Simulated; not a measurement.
**Nb2MoS6: a closer look at a trial structure**

Aim: for this structure of Nb2MoS6, see whether it has a gap, which orbitals make up the states near it and how charge is shared, tighten the relaxation and compute its phonons.

Computed with an electronic-structure code (DFT PBE, scalar-relativistic, plane waves, PAW, unless a step's input says otherwise).

## 1. The system as given

The structure is monoclinic, space group C2 (No. 5). The conventional cell has a = 9.909 Å, b = 5.718 Å, c = 7.092 Å, α = 90.00°, β = 104.03°, γ = 90.00°. Nb (site symmetry 1) is surrounded by 6 S at 2.47 to 2.48 Å. Mo (site symmetry 2) is surrounded by 6 S at 2.43 Å. S (site symmetry 1) has 1 Mo at 2.43 Å and 2 Nb at 2.47 Å in its first shell of neighbours. S (site symmetry 1) is surrounded by 1 Mo at 2.43 Å and 2 Nb at 2.47 to 2.48 Å.

Structure file:

```
CELL_PARAMETERS angstrom
4.95454 -2.85917 0.00603
4.95454 2.85917 0.00603
-1.72714 0.00000 6.87824
ATOMIC_POSITIONS crystal
Nb 0.58910 0.07759 0.00002
Nb 0.92241 0.41090 0.99998
Mo 0.25568 0.74432 0.00000
S 0.88998 0.70503 0.77414
S 0.21663 0.03161 0.77417
S 0.54315 0.37845 0.77418
S 0.96839 0.78337 0.22583
S 0.29497 0.11002 0.22586
S 0.62155 0.45685 0.22582
```

The cell was relaxed beforehand at this level, from a generated guess; it is a trial structure. At a tolerance of 0.05 Å it has space group C2 (No. 5); it has 21.66 Å³/atom, an uncorrected energy of -0.99 eV/atom over the elements.

## 2. Electronic structure at the relaxed geometry

input.yaml reads:

```yaml
crystal:
  lattice:
    - [4.9545359363, -2.8591720165, 0.0060256159]
    - [4.9545359363, 2.8591720165, 0.0060256159]
    - [-1.7271376822, 0.0, 6.8782381961]
  atoms:
    - { symbol: Nb, position: [0.5891032309, 0.0775927823, 1.0000228953] }
    - { symbol: Nb, position: [0.9224072177, 0.4108967691, -2.28953e-05] }
    - { symbol: Mo, position: [0.2556806455, 0.7443193545, 0.0] }
    - { symbol: S, position: [0.8899760821, 0.7050336615, 0.7741425152] }
    - { symbol: S, position: [0.2166255136, 0.0316117561, 0.7741699901] }
    - { symbol: S, position: [0.5431479475, 0.3784454698, 0.7741776965] }
    - { symbol: S, position: [0.9683882439, 0.7833744864, 0.2258300099] }
    - { symbol: S, position: [0.2949663385, 0.1100239179, 0.2258574848] }
    - { symbol: S, position: [0.6215545302, 0.4568520525, 0.2258223035] }
basis:
  ecutwfc: 420
kpoints:
  mp_grid: { grid: [8, 8, 6] }
  band_path:
    path:
      - [[0.0, 0.0, 0.0], [-0.33845124, 0.33845124, 0.0]]
      - [[-0.66154876, -0.33845124, 0.0], [-0.5, -0.5, 0.0], [0.0, 0.0, 0.0], [-0.5, -0.5, 0.5], [-0.69150217, -0.30849783, 0.5]]
      - [[-0.30849783, 0.30849783, 0.5], [0.0, 0.0, 0.5], [0.0, 0.0, 0.0]]
      - [[-0.5, 0.0, 0.5], [0.0, 0.0, 0.0], [-0.5, 0.0, 0.0]]
    npoints: 14
hamiltonian:
  xc: pbe
scf:
  occupations: { method: gaussian, width: 0.1 }
  n_extra_bands: 22
output:
  forces: true
  stress: true
  eigenvalues: true
  populations: true
  dos: { projected: true, de: 0.02, nscf_kmesh: { grid: [10, 10, 8] } }
  bader: true
  write_density: true
  write_potential: true
  elf: true
  volumetric_format: npy
```

Launch:

```bash
> dft run input.yaml --threads 4 --pin off --max-ram 8192MiB --backend cpu --events-out ev --progress --plain --runs-dir out
```

The program printed:

```text
Warning: RAYON_NUM_THREADS=4 ignored (pool sized by the plan → 4); use --threads N
scf.n_extra_bands = 22 over 38 filled bands (N_el = 76.0): the run solves 60 bands
Engine: dft, x86_64-unknown-linux-gnu
Pseudopotentials: kind: paw
Pseudopotential: Nb, paw, valence charge 13, recommended cutoff 420 eV (normal), Nb.paw
Pseudopotential: Mo, paw, valence charge 14, recommended cutoff 420 eV (normal), Mo.paw
Pseudopotential: S, paw, valence charge 6, recommended cutoff 420 eV (normal), S.paw
Functional definition: PBE
  parameter kappa = 0.804
  parameter beta = 0.06672455060314922
  exchange = pbe_x(kappa = kappa, mu = beta*pi^2/3)
  correlation = pbe_c(beta = beta)
Crystal: 9 atoms, lattice volume = 194.932 Å³
Basis set: ecut = 420 eV, 3843 PW (Γ), exchange–correlation on 80×80×96 points (8 copies of the dense FFT grid, shifted against one another)
Bands: 60, of which v1, the nominal top of the filled ones, is band 38 counted from 1 (37 counted from 0)
Symmetry: 2 space group operations
Space group: C2 (ITA 5), of the structure as read, at distance tolerance 5.8e-5 Å
k-points: 114 of 384 (time reversal used)
Non-local potential: Nb, projectors of the file, l = 0: 3, l = 1: 2, l = 2: 2, l = 3: 1
Non-local potential: Mo, projectors of the file, l = 0: 3, l = 1: 2, l = 2: 2, l = 3: 1
Non-local potential: S, projectors of the file, l = 0: 2, l = 1: 2, l = 2: 2
PAW form: soft (Blöchl's): semilocal exchange-correlation on the pseudo side does not see the compensation charge
PAW one-centre angular grid: Nb, 590 points (default); XC on 64 Gauss nodes
PAW one-centre angular grid: Mo, 590 points (default); XC on 64 Gauss nodes
PAW one-centre angular grid: S, 110 points (default); XC on 64 Gauss nodes
Initial density: superposition of atomic densities (neutral atoms: chi_scale 0, normalization atom), corrected by the library's trained network
Initial wavefunctions: pseudopotential atomic-orbital guess
Functional: x = pbe(κ = 0.804, μ = 0.2195149727645171), c = pbe(β = 0.06672455060314922)
SCF iter   1: F=—  HF=-19481.892432 eV  |F-HF|=—  |Δ(HF+E_count)|=         —  Δρ=6.66e-3  dr2=1.44e-1  ethr=1.77e-3  ⟨swp⟩=6.5  Hψ=30133  notcnv=0  defer=723
preconditioner: auto → LDOS  [metal: Δε(μ)=0.048 eV  Ē_g=10.115 eV  σ=0.100 eV  W_gap=0.26  n_scr=38 (ndim 8)  ℏωp=19.2 eV  f_vac=0.125  D(μ)=5.04/eV (n_scr^D=28)  β→1.0]
SCF iter   2: F=—  HF=-19481.900375 eV  |F-HF|=—  |Δ(HF+E_count)|=   7.94e-3  Δρ=2.97e-3  dr2=1.77e-2  ethr=1.90e-4  ⟨swp⟩=2.3  Hψ=10056  notcnv=0  defer=1047
SCF iter   3: F=—  HF=-19481.897535 eV  |F-HF|=—  |Δ(HF+E_count)|=   2.84e-3  Δρ=1.31e-3  dr2=6.88e-3  ethr=2.33e-5  ⟨swp⟩=2.0  Hψ=9585  notcnv=0  defer=1047
SCF iter   4: F=—  HF=-19481.896954 eV  |F-HF|=—  |Δ(HF+E_count)|=   5.81e-4  Δρ=5.12e-4  dr2=1.14e-3  ethr=9.06e-6  ⟨swp⟩=1.1  Hψ=5307  notcnv=0  defer=1047
SCF iter   5: F=—  HF=-19481.896863 eV  |F-HF|=—  |Δ(HF+E_count)|=   9.02e-5  Δρ=1.29e-4  dr2=8.16e-5  ethr=1.51e-6  ⟨swp⟩=1.8  Hψ=5684  notcnv=0  defer=1047
SCF iter   6: F=—  HF=-19481.897189 eV  |F-HF|=—  |Δ(HF+E_count)|=   3.25e-4  Δρ=2.21e-5  dr2=1.54e-6  ethr=1.07e-7  ⟨swp⟩=2.1  Hψ=8063  notcnv=0  defer=1015
SCF iter   7: F=-19481.897189 eV  HF=-19481.897189 eV  |F-HF|=1.82e-8  |Δ(HF+E_count)|=   2.57e-7  Δρ=4.37e-6  dr2=5.13e-8  ethr=1.32e-10  ⟨swp⟩=17.9  Hψ=58631  notcnv=0
SCF 1 converged in 7 iterations: F = -19481.897189 eV  dr2 = 5.13e-8
NSCF: frozen V_eff on 130 k-points
NSCF: frozen V_eff on 227 k-points
SCF converged after 7 iterations
Free energy (F): -19481.897189 eV
Harris-Foulkes:  -19481.897189 eV  (|F-HF|=1.82e-8)
Internal energy: -19481.871763 eV  (E = F + TS)
E sigma→0 (E₀):  -19481.884476 eV
Entropy (-TS):   -0.025426 eV (-2.825 meV/atom)
Fermi energy:    7.451003 eV
--- Per-component energies (eV) ---
  E_band       = -608.688012
  E_kinetic    = 1868.805795
  E_local      = -6626.880492  (includes V_loc(G=0)·N_el)
  E_nonlocal   = 549.187802
  E_hartree    = 2583.018583
  E_xc         = -1117.375642
  E_vxc        = -1179.686202  (∫ρ·V_xc dr)
  E_paw        = -12948.113289  (= ΣΔE_a)
  E_vpaw       = -386.142253  (= ΣTr[D̂ρ^β])
  E_aug_tail   = 0.000064  (compensation charges beyond the density's cutoff)
  E_ewald      = -3790.514585
  E_smearing   = -0.025426  (= −TS)
  E_closure    = 0.000000  (closes the sum)
  Σ components = -19481.897189   (vs F -19481.897189, Δ=0.00e0)
--- Forces (eV/Å), atoms counted from 1 ---
  atom   1  Nb    -0.00026324     0.00196727    -0.00029472
  atom   2  Nb     0.00026324     0.00196727     0.00029472
  atom   3  Mo     0.00000000     0.00001854     0.00000000
  atom   4  S      0.00202493    -0.00034119     0.00154839
  atom   5  S      0.00215200    -0.00042285     0.00146010
  atom   6  S      0.00212140    -0.00122060     0.00145101
  atom   7  S     -0.00215200    -0.00042285    -0.00146010
  atom   8  S     -0.00202493    -0.00034119    -0.00154839
  atom   9  S     -0.00212140    -0.00122060    -0.00145101
  max |Σ_I F_I| component: 1.62e-5 eV/Å
--- Stress (GPa, compression-positive) ---
       -0.010561       0.000000       0.000011
        0.000000      -0.011282       0.000000
        0.000011       0.000000      -0.012394
  P = ⅓ Tr σ = -0.0114 GPa (-0.114 kbar)
--- Band table (eV; the first three rows and the last of 114) ---
  k-point 0: bands = ["-53.5392", "-47.3387", "-47.3086", "-27.6547", "-27.6532", "-27.6097", "-23.5486", "-23.5485", "-23.4454", "-23.3797", "-23.3548", "-23.3544", "-6.1744", "-4.7882", "-4.3641", "-4.3632", "-4.2166", "-4.2150", "2.1361", "2.5825", "2.5859", "3.1164", "3.5720", "3.8050", "3.8068", "4.1160", "4.1192", "4.7874", "5.0708", "5.0751", "5.1768", "5.6822", "5.7045", "6.1676", "6.1773", "6.6390", "7.8035", "7.8457", "7.8540", "9.1799", "9.7735", "10.2961", "10.3123", "10.5364", "10.5663", "11.1371", "11.1710", "11.5303", "11.5490", "12.5345", "12.5984", "12.9249", "14.5613", "14.6188", "15.0310", "15.2779", "15.4728", "15.9683", "17.0083", "17.0417"]
  k-point 1: bands = ["-53.5392", "-47.3387", "-47.3086", "-27.6547", "-27.6532", "-27.6097", "-23.5486", "-23.5485", "-23.4454", "-23.3797", "-23.3548", "-23.3544", "-6.1605", "-4.8134", "-4.3687", "-4.3551", "-4.2256", "-4.2100", "2.2210", "2.5779", "2.5888", "3.1179", "3.5724", "3.7943", "3.8171", "4.0964", "4.1722", "4.7787", "5.0715", "5.0732", "5.1699", "5.6183", "5.7424", "6.1641", "6.1820", "6.3258", "7.8449", "7.8561", "7.9987", "9.1983", "9.7734", "10.3014", "10.3111", "10.5410", "10.5551", "11.0979", "11.2196", "11.4747", "11.5857", "12.5185", "12.6119", "12.9837", "14.4044", "14.7859", "15.0961", "15.3474", "15.5638", "16.0057", "16.8787", "17.3280"]
  k-point 2: bands = ["-53.5392", "-47.3387", "-47.3086", "-27.6546", "-27.6532", "-27.6097", "-23.5486", "-23.5485", "-23.4454", "-23.3797", "-23.3548", "-23.3544", "-6.1312", "-4.8649", "-4.3661", "-4.3519", "-4.2293", "-4.2130", "2.4081", "2.5763", "2.5862", "3.1235", "3.5759", "3.8027", "3.8194", "4.1000", "4.2056", "4.7691", "5.0675", "5.0759", "5.1619", "5.5983", "5.7143", "5.8321", "6.1645", "6.1795", "7.8480", "7.8572", "8.2330", "9.2381", "9.7731", "10.3082", "10.3134", "10.5292", "10.5517", "11.0972", "11.1698", "11.5264", "11.5710", "12.5217", "12.5754", "13.0922", "14.5525", "14.7116", "15.1705", "15.5643", "15.7921", "16.1183", "16.7177", "17.0638"]
  k-point 113: bands = ["-53.5392", "-47.3287", "-47.3186", "-27.6539", "-27.6531", "-27.6095", "-23.5598", "-23.5026", "-23.4238", "-23.4051", "-23.4016", "-23.3413", "-5.2759", "-5.1817", "-4.5981", "-4.5514", "-4.5056", "-4.3518", "2.2626", "2.9910", "2.9980", "3.1574", "3.7954", "3.8987", "3.9100", "4.0535", "4.2757", "4.3420", "4.7618", "4.8089", "5.6265", "5.6308", "5.7563", "6.4128", "6.5052", "6.6629", "6.9928", "7.2517", "7.3619", "9.7831", "9.7967", "10.1306", "10.2311", "10.4163", "10.6015", "10.7919", "10.8358", "11.3833", "11.6223", "12.0649", "12.3241", "14.3112", "15.3641", "15.7575", "15.8021", "16.1904", "16.2078", "16.2830", "16.6411", "16.8977"]
--- Löwdin populations: 9 sites ---
  site symbol       q [e]
     0     Nb     12.6027
     1     Nb     12.6027
     2     Mo     13.5972
     3      S      6.1057
     4      S      6.1050
     5      S      6.1055
     6      S      6.1050
     7      S      6.1057
     8      S      6.1055
  spilling = 0.007437 (of n_electrons = 76.000000)
--- Bader charges: 9 sites ---
  site symbol  charge [e]  shift [e]
     0     Nb      1.6384     0.0015
     1     Nb      1.6384     0.0015
     2     Mo      1.2474     0.0017
     3      S     -0.7542     0.0008
     4      S     -0.7538     0.0008
     5      S     -0.7541     0.0008
     6      S     -0.7538     0.0008
     7      S     -0.7542     0.0008
     8      S     -0.7541     0.0008
  estimated error of the sums over rays = 4.8e-4 e
```

Run time: 4.1 min. Hardware: 4 threads of Intel Xeon at 2.50GHz (Skylake/Cascade Lake), shared host; peak memory 1.9 GiB.

Per atom:

```
atom  Löwdin electrons  Bader charge (e)  Bader volume (Å³)
 Nb1             12.60             +1.64               12.7
 Nb2             12.60             +1.64               12.7
 Mo3             13.60             +1.25               13.4
  S4              6.11             -0.75               26.0
  S5              6.10             -0.75               25.9
  S6              6.11             -0.75               26.0
  S7              6.10             -0.75               25.9
  S8              6.11             -0.75               26.0
  S9              6.11             -0.75               26.0
```

The Löwdin counts miss 0.57 of the 76 electrons, which the atomic orbitals do not span, so they are no charges.

From bands.tsv, the levels nearest the Fermi level at the path's corners, in eV from the Fermi level:

| point | band 35 | band 36 | band 37 | band 38 | band 39 | band 40 | band 41 | band 42 |
| --- | --- | --- | --- | --- | --- | --- | --- | --- |
| Γ | -1.27 | -0.81 | 0.35 | 0.40 | 0.40 | 1.73 | 2.32 | 2.85 |
| C | -1.20 | -1.01 | -0.65 | -0.38 | -0.33 | 2.33 | 2.34 | 2.48 |
| C2 | -1.20 | -1.01 | -0.65 | -0.38 | -0.33 | 2.33 | 2.34 | 2.48 |
| Y2 | -0.87 | -0.74 | -0.47 | -0.23 | -0.16 | 2.22 | 2.27 | 2.56 |
| Γ | -1.27 | -0.81 | 0.35 | 0.40 | 0.40 | 1.73 | 2.32 | 2.85 |
| M2 | -0.95 | -0.79 | -0.46 | -0.20 | -0.09 | 2.33 | 2.35 | 2.68 |
| D | -1.32 | -1.22 | -0.58 | -0.34 | -0.27 | 2.35 | 2.36 | 2.72 |
| D2 | -1.32 | -1.22 | -0.58 | -0.34 | -0.27 | 2.35 | 2.36 | 2.72 |
| A | -1.28 | -1.28 | 0.40 | 0.41 | 0.86 | 1.81 | 2.32 | 2.86 |
| Γ | -1.27 | -0.81 | 0.35 | 0.40 | 0.40 | 1.73 | 2.32 | 2.85 |
| L2 | -1.01 | -0.88 | -0.44 | -0.18 | -0.17 | 2.35 | 2.41 | 2.75 |
| Γ | -1.27 | -0.81 | 0.35 | 0.40 | 0.40 | 1.73 | 2.32 | 2.85 |
| V2 | -0.76 | -0.64 | -0.47 | -0.18 | -0.16 | 2.16 | 2.22 | 2.53 |

States per cell in windows of 1 eV, from dos.tsv and pdos.tsv (zero at the Fermi level):

| from | to | total | Nb 4d | Mo 4d | S 3p |
| --- | --- | --- | --- | --- | --- |
| -5 | -4 | 7.70 | 1.43 | 0.98 | 4.77 |
| -4 | -3 | 8.47 | 1.08 | 1.06 | 5.41 |
| -3 | -2 | 8.06 | 1.84 | 0.73 | 5.23 |
| -2 | -1 | 8.93 | 1.07 | 0.62 | 6.88 |
| -1 | 0 | 5.72 | 1.78 | 1.21 | 2.47 |
| 0 | 1 | 1.92 | 0.80 | 0.55 | 0.50 |
| 1 | 2 | 0.13 | 0.06 | 0.04 | 0.02 |
| 2 | 3 | 8.63 | 3.12 | 2.30 | 2.70 |
| 3 | 4 | 9.41 | 4.39 | 1.27 | 2.91 |
| 4 | 5 | 5.53 | 2.38 | 0.39 | 2.17 |
| 5 | 6 | 0.43 | 0.14 | 0.02 | 0.10 |

Below -5 eV lie 37 or so more states.

Axes a, b and c in the maps are those of this run's conventional cell (a, b, c = 9.909, 5.718, 7.092 Å).

Density in a lattice plane of the grid's cell (edges 9.91 and 5.72 Å, at 0.000 of the third edge), which holds Nb and Mo.

Ten even steps from '0' (0.13 e/Å³) to '9' (6.39 e/Å³):
```
000000000000000000000000
740000046400000464000004
982000277720002777200028
851000157510001575100015
100000001000000010000000
000000000000000000000000
000000000000000000000000
000464000004740000046400
002777200028982000277720
001575100015851000157510
000010000000100000001000
000000000000000000000000
```
Columns run along the first of these edges and rows up along the second, over one cell in 24 and 12 even steps from the bottom left corner. Atoms in the plane (fractional): Nb at (0.33, 0.74), Nb at (0.83, 0.24), Nb at (0.17, 0.24), Nb at (0.67, 0.74), Mo at (0.00, 0.74), Mo at (0.50, 0.24).

ELF in the same plane.

Ten even steps from '0' (0.13) to '9' (0.79):
```
310000013100000131000001
982000299920102999200028
285010680860206808601058
894120498940204989402149
321231023101310132013212
002111200012221000211120
000131000001310000013100
102999200028982000299920
206808601058285010680860
204989402149894120498940
310132013212321231023101
221000211120002111200012
```
Columns run along the first of these edges and rows up along the second, over one cell in 24 and 12 even steps from the bottom left corner. Atoms in the plane (fractional): Nb at (0.33, 0.74), Nb at (0.83, 0.24), Nb at (0.17, 0.24), Nb at (0.67, 0.74), Mo at (0.00, 0.74), Mo at (0.50, 0.24).

Both are smooth fields of the valence electrons: close to the nuclei they are not physical.

The highest ELF values outside the cores: 0.94 beside S, off the lines to its neighbours, 0.9 Å from S; 0.87 on the S–Nb line, 0.8 Å from S; 0.87 in the shell around S, 0.8 Å from S.

(Continued in part 2 of 3.)
